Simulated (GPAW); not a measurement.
Set up this calculation in GPAW 26.7.0, as an ASE script.

- Task: relaxation of cell and atoms
- Functional: PBEsol
- Dispersion: D3(BJ)+ATM
- Potentials or basis: PAW data sets generated in the run's folder for this functional
- Cutoff: 600 eV
- Basis: pw
- k mesh: 7 × 7 × 7
- Occupations: fermi-dirac, width 0.05 eV
- Spin: no spin polarisation
- Maxiter: 150
- Optimizer: BFGS
- Fmax: 0.02 eV/Å
- Max steps: 60
- Convergence: density=1e-05 forces=0.0001

BiTe:

```
Bi Te
1.0
     0.00000    3.23500    3.23500
     3.23500    0.00000    3.23500
     3.23500    3.23500    0.00000
Bi Te
1 1
Direct
  0.00000 0.00000 0.00000
  0.50000 0.50000 0.50000
```

These files were run (other wordings do the same):

run.py

```python
from ase import Atoms
from ase.calculators.mixing import SumCalculator
from ase.filters import FrechetCellFilter
from ase.io import write
from ase.optimize import BFGS
from dftd3.ase import DFTD3
from gpaw import GPAW, PW, setup_paths

setup_paths.insert(0, '.')

atoms = Atoms(['Bi', 'Te'],
              cell=[[0.0, 3.235, 3.235],
                    [3.235, 0.0, 3.235],
                    [3.235, 3.235, 0.0]],
              scaled_positions=[[0.0, 0.0, 0.0],
                                [0.5, 0.5, 0.5]],
              pbc=True)

calc = GPAW(mode=PW(600),
            xc='PBEsol',
            kpts={'size': (7, 7, 7), 'gamma': True},
            occupations={'name': 'fermi-dirac', 'width': 0.05},
            nbands=20,
            convergence={'density': 1e-05, 'forces': 0.0001},
            maxiter=150,
            txt='gpaw.txt')
atoms.calc = SumCalculator([calc, DFTD3(damping='d3bj', params_tweaks=dict(method='pbesol', atm=True))])
opt = BFGS(FrechetCellFilter(atoms), trajectory='relax.traj', logfile='-')
done = opt.run(fmax=0.02, steps=60)
calc.write('gs.gpw')
write('result.traj', atoms)
print('Converged:', done)
print('Cell:', atoms.cell.cellpar().round(4))
print('Volume:', round(atoms.get_volume(), 4))
print(atoms.get_scaled_positions().round(5))
```

Potentials or basis: PAW data sets generated in the run's folder for this functional, pw.

Launch:

```sh
$ gpaw-setup -f PBEsol Bi Te
$ OMP_NUM_THREADS=1 python run.py
```

It gave:

The relaxed volume is 31.46 Å³/atom. The relaxed cell is a = 4.464 Å, b = 4.464 Å, c = 4.464 Å, α = 60.00°, β = 60.00°, γ = 60.00°, the space group after relaxing (to 0.05 Å) is Fm-3m (No. 225) and the energy gained by relaxing is 29.2 meV/atom. The ionic steps are 4, the pressure after relaxing is 0.0 GPa and the band gap on the k mesh is none (metal or under the smearing width). The dispersion energy per atom is -0.453 eV.

Caveat: the real-space grid changes only in steps as the cell moves; spin-orbit coupling is left out, which moves the levels of the heavy elements; pairwise dispersion overbinds metals, which lowers pressure and volume.

It took 99 s on 1 thread of Intel(R) Xeon(R) Platinum 8259CL CPU @ 2.50GHz (Skylake/Cascade Lake) (shared host), peak memory 0.23 GiB.
